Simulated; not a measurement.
# SiO2: Sn on a Si site, part 2 of 4

Aim: put Sn on a Si site into a supercell of SiO2 (I-42d host), relax it, and see where its spin, its levels and any extra charge sit.

DFT PBE, scalar-relativistic, plane waves, PAW. Earlier steps stand in the parts before.

## Step 4: The neutral defect

File input.yaml:

```yaml
crystal:
  lattice:
    - [9.4962, 0.0, 0.0]
    - [0.0, 9.4962, 0.0]
    - [-4.7481, -4.7481, 7.488]
  atoms:
    - { symbol: Sn, position: [0.0001684809, 0.0009935546, 0.0005221167], spin: 0.2 }
    - { symbol: Si, position: [0.0017564593, -0.0033886672, 0.5105897237] }
    - { symbol: Si, position: [0.4856829451, -0.0012008467, 0.4899572649] }
    - { symbol: Si, position: [0.5005953539, 0.0012884168, 0.001680124] }
    - { symbol: Si, position: [0.0037311784, 0.4919971756, 0.4897294604] }
    - { symbol: Si, position: [-0.0007915776, 0.5001191866, -0.0011495467] }
    - { symbol: Si, position: [0.4998138576, 0.50054804, 0.0001460638] }
    - { symbol: Si, position: [0.5085553896, 0.5151309, 0.5108165742] }
    - { symbol: Si, position: [0.1423633977, 0.3870096696, 0.2581496828] }
    - { symbol: Si, position: [0.1259461934, 0.3735514888, 0.7475597271] }
    - { symbol: Si, position: [0.6211801462, 0.3750743279, 0.7476787597] }
    - { symbol: Si, position: [0.6268944361, 0.3793736378, 0.2527969881] }
    - { symbol: Si, position: [0.1282693714, 0.8582982242, 0.742534949] }
    - { symbol: Si, position: [0.1154522939, 0.8724517363, 0.2580441613] }
    - { symbol: Si, position: [0.6254168797, 0.8744326932, 0.2528025246] }
    - { symbol: Si, position: [0.6139406491, 0.8852659701, 0.7426898624] }
    - { symbol: O, position: [0.3232091295, 0.5265379206, 0.3935853657] }
    - { symbol: O, position: [0.3127471478, 0.5007414247, 0.8736152797] }
    - { symbol: O, position: [0.8104719814, 0.4959776417, 0.8729873471] }
    - { symbol: O, position: [0.8168211168, 0.4975635745, 0.3695203881] }
    - { symbol: O, position: [0.3107662806, 0.9946033259, 0.8742626394] }
    - { symbol: O, position: [0.2985857141, 1.0011940726, 0.3649599686] }
    - { symbol: O, position: [0.814793991, 0.9973870744, 0.3847336342] }
    - { symbol: O, position: [0.7893609916, 1.0270893686, 0.8552231411], spin: 0.2 }
    - { symbol: O, position: [0.1716966617, 0.2116450857, 0.1454730632], spin: 0.2 }
    - { symbol: O, position: [0.1273616917, 0.1836093442, 0.6308414299] }
    - { symbol: O, position: [0.6123324301, 0.18575615, 0.615720198] }
    - { symbol: O, position: [0.6224180144, 0.1900024743, 0.1276672241] }
    - { symbol: O, position: [0.1323946237, 0.6773966858, 0.607249617] }
    - { symbol: O, position: [0.1197630675, 0.6899972424, 0.1259388471] }
    - { symbol: O, position: [0.6264907604, 0.6876199805, 0.1266961354] }
    - { symbol: O, position: [0.6359898972, 0.7022009284, 0.6358767349] }
    - { symbol: O, position: [0.0659623184, 0.3647996092, 0.3647510088] }
    - { symbol: O, position: [0.0618543345, 0.3781290198, 0.8728545422] }
    - { symbol: O, position: [0.5603620297, 0.3738299411, 0.8736449218] }
    - { symbol: O, position: [0.5696311722, 0.388518162, 0.3849216415] }
    - { symbol: O, position: [0.0656869767, 0.8293246355, 0.8554427227], spin: 0.2 }
    - { symbol: O, position: [0.0699292568, 0.8681304281, 0.3933065164] }
    - { symbol: O, position: [0.5524067871, 0.8730965406, 0.3697309313] }
    - { symbol: O, position: [0.5633009301, 0.8807185375, 0.8744971727] }
    - { symbol: O, position: [0.0060774003, 0.4376618459, 0.1262934719] }
    - { symbol: O, position: [0.0028570087, 0.4308197368, 0.6154930503] }
    - { symbol: O, position: [0.5030218652, 0.4482223878, 0.6308669026] }
    - { symbol: O, position: [0.4995885468, 0.4400092387, 0.1266673428] }
    - { symbol: O, position: [-0.0005781685, 0.934395137, 0.6355376784] }
    - { symbol: O, position: [-0.026294808, 0.9355363336, 0.1456956775], spin: 0.2 }
    - { symbol: O, position: [0.5045654936, 0.9385589915, 0.1276123448] }
    - { symbol: O, position: [0.4744466137, 0.9307721489, 0.6073174138] }
magnetization:
  spin_polarized: true
basis:
  ecutwfc: 420
  fft_grid_basis: typed
kpoints:
  mp_grid: { grid: [2, 2, 2] }
hamiltonian:
  xc: pbe
  pseudopotentials: { kind: paw }
scf:
  occupations: { method: gaussian, width: 0.05 }
output:
  forces: true
  stress: false
  eigenvalues: true
  bader: true
  write_density: true
  volumetric_format: npy
  populations: true
```

The run is started by

```bash
$ dft run input.yaml --threads 4 --pin off --max-ram 10240MiB --backend cpu --events-out ev --progress --plain --runs-dir out
```

The program printed:

```text
Warning: RAYON_NUM_THREADS=4 ignored (pool sized by the plan → 4); use --threads N
[... 10 set-up lines as earlier in the session ...]
Crystal: 48 atoms, lattice volume = 675.251 Å³
Basis set: ecut = 420 eV, 13185 PW (Γ), exchange–correlation on 128×128×144 points (8 copies of the dense FFT grid, shifted against one another)
Bands: 182, of which v1, the nominal top of the filled ones, is band 133 counted from 1 (132 counted from 0)
[... 2 set-up lines as earlier in the session ...]
Magnetic group: BNS 1.1 (UNI 1), of the structure as read, at distance tolerance 8.8e-5 Å
k-points: 8
[... 7 set-up lines as earlier in the session ...]
Initial density: superposition of atomic densities (chi_scale 0.1, normalization cell, long waves kept (reshape's long-wave potential 0.34 eV rms))
Starting moments: Σ|m| = 1 μB on 5 of 48 sites
[... 2 set-up lines as earlier in the session ...]
SCF iter   1: F=—  HF=-33793.648257 eV  |F-HF|=—  |Δ(HF+E_count)|=         —  Δρ=6.07e-2 (↑5.78e-2 ↓6.07e-2)  dr2=8.70e1  dr2_m=1.42e-1  M=0.000 μB ∫|m|=0.147 μB  β_m=0.30  ethr=3.10e-3  ⟨swp⟩=6.0  Hψ=12937  notcnv=0  defer=208
preconditioner: auto → Resta (q_TF=auto, 2.336 Å⁻¹)  ε∞=2.7  [insulator: Δε(μ)=4.299 eV  Ē_g=18.098 eV  σ=0.050 eV  W_gap=1.00  n_scr=144 (ndim 8)  ℏωp=23.3 eV  f_vac=0.092  D(μ)=0.00/eV (n_scr^D=0)  ε∞_Penn≈2.7]
spin=Collinear: Resta preconditioning applied to the charge; magnetization (m = ρ↑ − ρ↓) channel mixes plain (no charge-response kernel on spin).
SCF iter   2: F=—  HF=-33772.676001 eV  |F-HF|=—  |Δ(HF+E_count)|=    2.10e1  Δρ=2.84e-2 (↑2.67e-2 ↓2.84e-2)  dr2=1.88e1  dr2_m=7.37e-2  M=0.000 μB ∫|m|=0.121 μB  β_m=0.30  ethr=3.10e-3  ⟨swp⟩=3.0  Hψ=5722  notcnv=0  defer=678
SCF iter   3: F=—  HF=-33768.570807 eV  |F-HF|=—  |Δ(HF+E_count)|=    4.11e0  Δρ=1.51e-2 (↑1.51e-2 ↓1.51e-2)  dr2=2.85e0  dr2_m=3.89e-2  M=0.000 μB ∫|m|=0.096 μB  β_m=0.30  ethr=3.10e-3  ⟨swp⟩=3.1  Hψ=4536  notcnv=0  defer=678
SCF iter   4: F=—  HF=-33768.417842 eV  |F-HF|=—  |Δ(HF+E_count)|=   1.53e-1  Δρ=2.65e-3 (↑2.65e-3 ↓2.43e-3)  dr2=8.01e-2  dr2_m=2.05e-2  M=0.000 μB ∫|m|=0.075 μB  β_m=0.30  ethr=1.07e-3  ⟨swp⟩=2.9  Hψ=5618  notcnv=0  defer=690
SCF iter   5: F=—  HF=-33768.446138 eV  |F-HF|=—  |Δ(HF+E_count)|=   2.83e-2  Δρ=2.03e-3 (↑2.03e-3 ↓1.71e-3)  dr2=3.42e-2  dr2_m=1.12e-2  M=0.000 μB ∫|m|=0.060 μB  β_m=0.30  ethr=3.01e-5  ⟨swp⟩=2.0  Hψ=4307  notcnv=0  defer=690
SCF iter   6: F=—  HF=-33768.476738 eV  |F-HF|=—  |Δ(HF+E_count)|=   3.06e-2  Δρ=1.12e-3 (↑1.12e-3 ↓1.06e-3)  dr2=3.75e-3  dr2_m=6.11e-3  M=0.000 μB ∫|m|=0.047 μB  β_m=0.30  ethr=1.29e-5  ⟨swp⟩=2.0  Hψ=4444  notcnv=0  defer=690
SCF iter   7: F=—  HF=-33768.480970 eV  |F-HF|=—  |Δ(HF+E_count)|=   4.23e-3  Δρ=8.28e-4 (↑6.90e-4 ↓8.28e-4)  dr2=6.06e-4  dr2_m=3.39e-3  M=0.000 μB ∫|m|=0.037 μB  β_m=0.30  ethr=1.41e-6  ⟨swp⟩=2.0  Hψ=4016  notcnv=0  defer=690
Mixer restart at iter 7: flushing history
spin-set hold released at iteration 7 (site moments contracting): the magnetisation degrees of freedom join the quasi-Newton model from the next iteration; the mixer history was flushed
SCF iter   8: F=—  HF=-33768.481782 eV  |F-HF|=—  |Δ(HF+E_count)|=   8.12e-4  Δρ=5.92e-4 (↑5.38e-4 ↓5.92e-4)  dr2=3.12e-4  dr2_m=1.88e-3  M=0.000 μB ∫|m|=0.029 μB  β_m=0.65  ethr=2.28e-7  ⟨swp⟩=2.0  Hψ=3324  notcnv=0  defer=690
SCF iter   9: F=—  HF=-33768.483021 eV  |F-HF|=—  |Δ(HF+E_count)|=   1.24e-3  Δρ=9.00e-5 (↑2.40e-5 ↓9.00e-5)  dr2=4.14e-5  dr2_m=1.60e-5  M=0.000 μB ∫|m|=0.005 μB  β_m=0.64  ethr=1.17e-7  ⟨swp⟩=2.5  Hψ=4374  notcnv=0  defer=690
SCF iter  10: F=—  HF=-33768.483578 eV  |F-HF|=—  |Δ(HF+E_count)|=   5.58e-4  Δρ=3.37e-5 (↑3.37e-5 ↓1.34e-5)  dr2=7.03e-6  dr2_m=2.38e-6  M=0.000 μB ∫|m|=0.002 μB  β_m=0.68  ethr=1.56e-8  ⟨swp⟩=2.0  Hψ=4783  notcnv=0  defer=690
SCF iter  11: F=—  HF=-33768.483583 eV  |F-HF|=—  |Δ(HF+E_count)|=   4.79e-6  Δρ=8.28e-6 (↑5.76e-6 ↓8.28e-6)  dr2=5.85e-7  dr2_m=2.30e-7  M=0.000 μB ∫|m|=0.001 μB  β_m=0.75  ethr=2.64e-9  ⟨swp⟩=2.1  Hψ=4350  notcnv=0  defer=690
SCF iter  12: F=—  HF=-33768.483584 eV  |F-HF|=—  |Δ(HF+E_count)|=   9.21e-7  Δρ=1.23e-6 (↑1.18e-6 ↓1.23e-6)  dr2=3.64e-8  dr2_m=1.51e-9  M=0.000 μB ∫|m|=0.000 μB  β_m=0.81  ethr=3.76e-11  ⟨swp⟩=15.9  Hψ=19180  notcnv=0
SCF iter  13: F=—  HF=-33768.483584 eV  |F-HF|=—  |Δ(HF+E_count)|=   2.96e-8  Δρ=7.87e-7 (↑7.87e-7 ↓7.69e-7)  dr2=1.26e-8  dr2_m=4.63e-10  M=0.000 μB ∫|m|=0.000 μB  β_m=0.76  ethr=1.37e-11  ⟨swp⟩=3.0  Hψ=7061  notcnv=0
SCF iter  14: F=-33768.483584 eV  HF=-33768.483584 eV  |F-HF|=3.42e-10  |Δ(HF+E_count)|=   2.34e-9  Δρ=1.74e-7 (↑1.47e-7 ↓1.74e-7)  dr2=5.77e-10  dr2_m=5.76e-11  M=0.000 μB ∫|m|=0.000 μB  ethr=4.73e-12  ⟨swp⟩=3.0  Hψ=6534  notcnv=0
SCF 1 converged in 14 iterations: F = -33768.483584 eV  dr2 = 5.77e-10
WARN: the starting moments were not kept: the SCF closed with an absolute magnetisation of 1.0e-5 μB, where they sum to 1 μB in size (5 sites). That is at most 0.1 of that sum. Measured as dr2_m measures the in/out step, that magnetisation stands 1.4e-11 eV from none, at or under the dr2_threshold of 1.0e-7 eV: it is no larger than a step whose dr2_m would equal this threshold. The system may hold no moment; this SCF shows only that its start led to no more than that. To try another start: raise the starting moments (crystal.atoms[].spin, magnetization.per_species, magnetization.initial_magnetization, or on a non-collinear deck that types none of these the spinor_matrix: blocks that start its atoms; where the total moment is fixed, keep their sum and leave initial_magnetization as it is; typed ones take the place of any that the run laid by itself, positive ones on a crystal's lanthanoids without a Hubbard term where scf.initial_density.shell_occupations: [] is typed) or, if the notice of its spin-set hold's release reads "site moments contracting" or "site moments show no strong build", lengthen the hold (scf.mixing.spin_hold: { on: { confirm: 4 } }). Each may lead to a state that holds a moment. A second SCF, from the converged charge density, with the starting moments and any scf.initial_density.shell_occupations laid on it anew, would have followed, and was not run: the deck does not ask for one (magnetization.retry_lost_moments is false, the default). To let it run, set magnetization.retry_lost_moments: true and run the deck again, where that key's refused combinations let it; where memory then withholds it, that run's warning says so.
SCF converged after 14 iterations
Magnetization: 0.0000 μB (133.0000 up, 133.0000 down)
Absolute magnetization: 0.0000 μB (∫|ρ↑−ρ↓|, with the PAW one-centre terms)
Spin contamination: 0.0000 ħ² per cell (⟨S²⟩ above its minimum at these occupations)
Per-site moments (μB) at R_I (Å): [(9.473492832870165e-8, 0.8024490922505383), (-4.778564298736304e-10, 0.6704157451338725), (-4.304596266899401e-10, 0.6704593726479073), (-7.411998672091878e-10, 0.668631724460134), (-2.934677831870088e-10, 0.6703966826785822), (-7.032502203206389e-10, 0.6685996870128007), (-5.508227180993742e-10, 0.6705493145401102), (-2.6133071139592837e-10, 0.6703974653242318), (6.127728728630309e-8, 0.6711012885872522), (9.027642958335391e-10, 0.669323035119319), (8.73598394969809e-10, 0.6692910425126962), (1.043516796792667e-9, 0.6692479553111527), (6.120787701121393e-8, 0.671135401795239), (6.126305174326707e-8, 0.6711023039365958), (8.830734613124772e-10, 0.6693328658351078), (6.136054868547758e-8, 0.6710612982750195), (4.4316528845786996e-8, 0.6711967350950068), (1.826699962885325e-8, 0.6706096915825267), (2.2556693818218428e-8, 0.6685996870128007), (1.741053518521431e-8, 0.6712000303749365), (5.385774852177043e-8, 0.6699716964218364), (5.320443279023739e-8, 0.6722365348994218), (1.9191917437716975e-8, 0.6704157451338725), (-1.097557231242095e-6, 0.6715602051779597), (-1.095179487011817e-6, 0.6716673621503584), (1.7442961740251643e-8, 0.6711724883940001), (1.926156650655174e-8, 0.6704593726479073), (2.186383943209245e-8, 0.668631724460134), (4.445335030821296e-8, 0.6711766587734587), (5.3780253521228984e-8, 0.6699754003874462), (1.8461668324228857e-8, 0.6705493145401102), (5.3018135279940086e-8, 0.6721974501870774), (5.2806702807664995e-8, 0.6722756576603302), (2.1906280374125335e-8, 0.6686470163675166), (1.763847403327508e-8, 0.670561750683055), (1.8215924451581717e-8, 0.6703974653242318), (-1.0940677773826852e-6, 0.6715878522239154), (4.407865701512067e-8, 0.6711648284379831), (1.7058695313522035e-8, 0.6712296811931754), (5.342354778993422e-8, 0.6699982814517251), (5.3458938378489866e-8, 0.6699639558647112), (1.8012562655551263e-8, 0.6703966826785822), (1.7748761905787853e-8, 0.6712100656565577), (1.788182402574321e-8, 0.6706267293875839), (5.333363276985899e-8, 0.6722838339002897), (-1.0949642101290991e-6, 0.6715828485656177), (2.208188968661612e-8, 0.6686866377687766), (4.4312653919560044e-8, 0.6712376540300243)]
Free energy (F): -33768.483584 eV
Harris-Foulkes:  -33768.483584 eV  (|F-HF|=3.42e-10)
Internal energy: -33768.483584 eV  (E = F + TS)
E sigma→0 (E₀):  -33768.483584 eV
Fermi energy:    3.807341 eV
--- Per-component energies (eV) ---
  E_band       = -1445.142272
  E_kinetic    = 6567.092143
  E_local      = -18572.679963  (includes V_loc(G=0)·N_el)
  E_nonlocal   = 1868.572630
  E_hartree    = 7058.164454
  E_xc         = -3591.258589
  E_vxc        = -3837.535934  (∫ρ·V_xc dr)
  E_paw        = -16927.513792  (= ΣΔE_a)
  E_vpaw       = -1587.001899  (= ΣTr[D̂ρ^β])
  E_aug_tail   = 0.082288  (compensation charges beyond the density's cutoff)
  E_ewald      = -10170.942755
  E_smearing   = -0.000000  (= −TS)
  E_closure    = 0.000000  (closes the sum)
  Σ components = -33768.483584   (vs F -33768.483584, Δ=0.00e0)
--- Forces (eV/Å), atoms counted from 1 ---
  atom   1  Sn    -0.00020477    -0.00421678    -0.00349726
  atom   2  Si    -0.00199098    -0.00759423     0.00756861
  atom   3  Si    -0.00000126     0.00444618    -0.00754795
  atom   4  Si    -0.00247351     0.00183334    -0.00144114
  atom   5  Si     0.00780849     0.00487699    -0.00307102
  atom   6  Si     0.00336436    -0.00290977     0.00231478
  atom   7  Si    -0.00743115    -0.00133980     0.00157714
  atom   8  Si     0.00869366     0.00336782     0.00338245
  atom   9  Si     0.01949830    -0.00240760    -0.01717302
  atom  10  Si    -0.00330916     0.00138038     0.00160066
  atom  11  Si     0.00216029    -0.00131257    -0.00513274
  atom  12  Si    -0.01362731     0.00137948     0.00496496
  atom  13  Si    -0.00335433    -0.01496853     0.01261716
  atom  14  Si    -0.01478948     0.00725252    -0.01126695
  atom  15  Si    -0.00035824    -0.00264374     0.00466821
  atom  16  Si     0.01511565     0.01266186     0.00492168
  atom  17  O     -0.00969414     0.00159085    -0.00488648
  atom  18  O      0.00401863     0.00113528     0.00146373
  atom  19  O     -0.00108240     0.00011576    -0.00041817
  atom  20  O      0.00466744    -0.00274501    -0.00243850
  atom  21  O     -0.00282003    -0.00259696     0.00175783
  atom  22  O      0.00081612    -0.00302157     0.01163328
  atom  23  O     -0.00518266     0.00140614    -0.00005028
  atom  24  O     -0.01478303     0.00402459     0.00017479
  atom  25  O     -0.00422315     0.01362565     0.00423086
  atom  26  O     -0.00059337    -0.00200591     0.00232895
  atom  27  O     -0.00086751     0.00604594     0.00129969
  atom  28  O      0.00408042    -0.00099443    -0.00036196
  atom  29  O      0.00124379     0.00420860     0.00264547
  atom  30  O     -0.00179512     0.00094627    -0.00126521
  atom  31  O      0.00247393    -0.00059926    -0.00267255
  atom  32  O     -0.00594574     0.00390456    -0.00786224
  atom  33  O     -0.00371438     0.00002735     0.01283257
  atom  34  O      0.00109683     0.00068315    -0.00203194
  atom  35  O     -0.00049448     0.00015545     0.00194445
  atom  36  O      0.00810013    -0.00243364    -0.00245196
  atom  37  O      0.01119557     0.00265815    -0.00587054
  atom  38  O      0.00132505    -0.00402999    -0.00198968
  atom  39  O     -0.00094005     0.00102218    -0.00369776
  atom  40  O      0.00032778     0.00245331     0.00557808
  atom  41  O     -0.00027155    -0.00336729     0.00074249
  atom  42  O      0.00059366    -0.00766229    -0.00228315
  atom  43  O     -0.00326883    -0.00254123     0.00470123
  atom  44  O      0.00401329     0.00243373    -0.00340749
  atom  45  O      0.00076239     0.00496819    -0.01126763
  atom  46  O      0.00197870    -0.01242292     0.00173773
  atom  47  O      0.00333741     0.00065852    -0.00096697
  atom  48  O     -0.00345533    -0.00744852     0.00636484
  max |Σ_I F_I| component: 9.21e-7 eV/Å
--- Band table (eV; the first three rows and the last of 16) ---
[... 4 lines left out ...]
--- Löwdin populations: 48 sites ---
  site symbol       q [e]    m [muB]
     0     Sn     12.1438     0.0000
     1     Si      2.2074    -0.0000
     2     Si      2.2075    -0.0000
     3     Si      2.2019    -0.0000
     4     Si      2.2074    -0.0000
     5     Si      2.2019    -0.0000
     6     Si      2.2038    -0.0000
     7     Si      2.2074    -0.0000
     8     Si      2.2382     0.0000
     9     Si      2.2006    -0.0000
    10     Si      2.2006    -0.0000
    11     Si      2.2006    -0.0000
    12     Si      2.2382     0.0000
    13     Si      2.2382     0.0000
    14     Si      2.2006    -0.0000
    15     Si      2.2381     0.0000
    16      O      6.7790     0.0000
    17      O      6.7867     0.0000
    18      O      6.7883     0.0000
    19      O      6.7866     0.0000
    20      O      6.7855     0.0000
    21      O      6.7865     0.0000
    22      O      6.7840     0.0000
    23      O      6.7880    -0.0000
    24      O      6.7877    -0.0000
    25      O      6.7867     0.0000
    26      O      6.7840     0.0000
    27      O      6.7884     0.0000
    28      O      6.7791     0.0000
    29      O      6.7855     0.0000
    30      O      6.7867     0.0000
    31      O      6.7865     0.0000
    32      O      6.7865     0.0000
    33      O      6.7883     0.0000
    34      O      6.7866     0.0000
    35      O      6.7841     0.0000
    36      O      6.7879    -0.0000
    37      O      6.7790     0.0000
    38      O      6.7867     0.0000
    39      O      6.7855     0.0000
    40      O      6.7856     0.0000
    41      O      6.7840     0.0000
    42      O      6.7867     0.0000
    43      O      6.7866     0.0000
    44      O      6.7865     0.0000
    45      O      6.7879    -0.0000
    46      O      6.7882     0.0000
    47      O      6.7790     0.0000
  spilling = 0.013253 (of n_electrons = 266.000000)
--- Bader charges: 48 sites ---
  site symbol  charge [e]  shift [e]    m [muB]
     0     Sn      2.4168     0.0187     0.0000
     1     Si      3.2846     0.0110     0.0000
     2     Si      3.2845     0.0110     0.0000
     3     Si      3.2916     0.0108     0.0000
     4     Si      3.2846     0.0110     0.0000
     5     Si      3.2917     0.0108     0.0000
     6     Si      3.2885     0.0109     0.0000
     7     Si      3.2846     0.0110     0.0000
     8     Si      3.2735     0.0111     0.0000
     9     Si      3.2904     0.0108     0.0000
    10     Si      3.2904     0.0108     0.0000
    11     Si      3.2904     0.0108     0.0000
    12     Si      3.2736     0.0111     0.0000
    13     Si      3.2735     0.0111     0.0000
    14     Si      3.2904     0.0108     0.0000
    15     Si      3.2735     0.0111     0.0000
    16      O     -1.6378     0.0055     0.0000
    17      O     -1.6444     0.0054     0.0000
    18      O     -1.6465     0.0054     0.0000
    19      O     -1.6436     0.0054     0.0000
    20      O     -1.6455     0.0054     0.0000
    21      O     -1.6443     0.0055     0.0000
    22      O     -1.6437     0.0054     0.0000
    23      O     -1.4150     0.0018     0.0000
    24      O     -1.4146     0.0018     0.0000
    25      O     -1.6436     0.0054     0.0000
    26      O     -1.6437     0.0054     0.0000
    27      O     -1.6465     0.0054     0.0000
    28      O     -1.6379     0.0055     0.0000
    29      O     -1.6455     0.0054     0.0000
    30      O     -1.6444     0.0054     0.0000
    31      O     -1.6443     0.0055     0.0000
    32      O     -1.6444     0.0055     0.0000
    33      O     -1.6464     0.0054     0.0000
    34      O     -1.6444     0.0054     0.0000
    35      O     -1.6437     0.0054     0.0000
    36      O     -1.4149     0.0018     0.0000
    37      O     -1.6378     0.0055     0.0000
    38      O     -1.6436     0.0054     0.0000
    39      O     -1.6456     0.0054     0.0000
    40      O     -1.6456     0.0054     0.0000
    41      O     -1.6437     0.0054     0.0000
    42      O     -1.6437     0.0054     0.0000
    43      O     -1.6443     0.0054     0.0000
    44      O     -1.6443     0.0055     0.0000
    45      O     -1.4148     0.0018     0.0000
    46      O     -1.6464     0.0054     0.0000
    47      O     -1.6378     0.0055     0.0000
  estimated error of the sums over rays = 5.8e-4 e
```

Run time: 97 s. Hardware: 4 threads of AMD EPYC 9R45 (Zen 5), shared host; peak memory 3.4 GiB.

Density of the defect cell less that of the perfect one in a lattice plane of the grid's cell (edges 9.50 and 10.06 Å, at 0.001 of the third edge), which holds Sn and Si and O.

Ten even steps from ' ' (-4.20 e/Å³) to '@' (16.75 e/Å³):
```
==::........::::::::::::::::::::........::==
::........::::::....::::::::::::....    ..::
....................::::::::::::::::......::
::::::............::::::::::::::::--::::::::
::::::........::::::::......::::::::::::::::
::::....::::::::::::::........::::::::::::::
......::::::::::::::::........::::::::::::::
......::::::::::::::::..........::::::::....
....::::::::::::::::::::::........::::::::..
::::::::::::::........::::......::::::::::::
::......::::::........::::......::::::::::::
........::::::........::::....::::::::::....
....::::::::::......::::::::::::............
::::::::::::::::::::::::::::::..........::::
::::....::::::::::::::::::::::........::::::
::........::::::::::..::::::::::::::::::::::
........::::::::::......::::::::::::::::::::
..::::::::::::::::......::::::::::::::::::..
====::::....::::::::....::::::::::::::::::::
@@++::......::::::::::::::::::::::......::++
```
Columns run along the first of these edges and rows up along the second, over one cell in 22 and 20 even steps from the bottom left corner. Atoms in the plane (fractional): Sn at (0.00, 0.00), Si at (0.00, 0.51), Si at (0.49, 0.49), Si at (0.50, 0.00), O at (0.31, 0.87), O at (0.30, 0.36), O at (0.81, 0.38).

(Continued in part 3 of 4.)
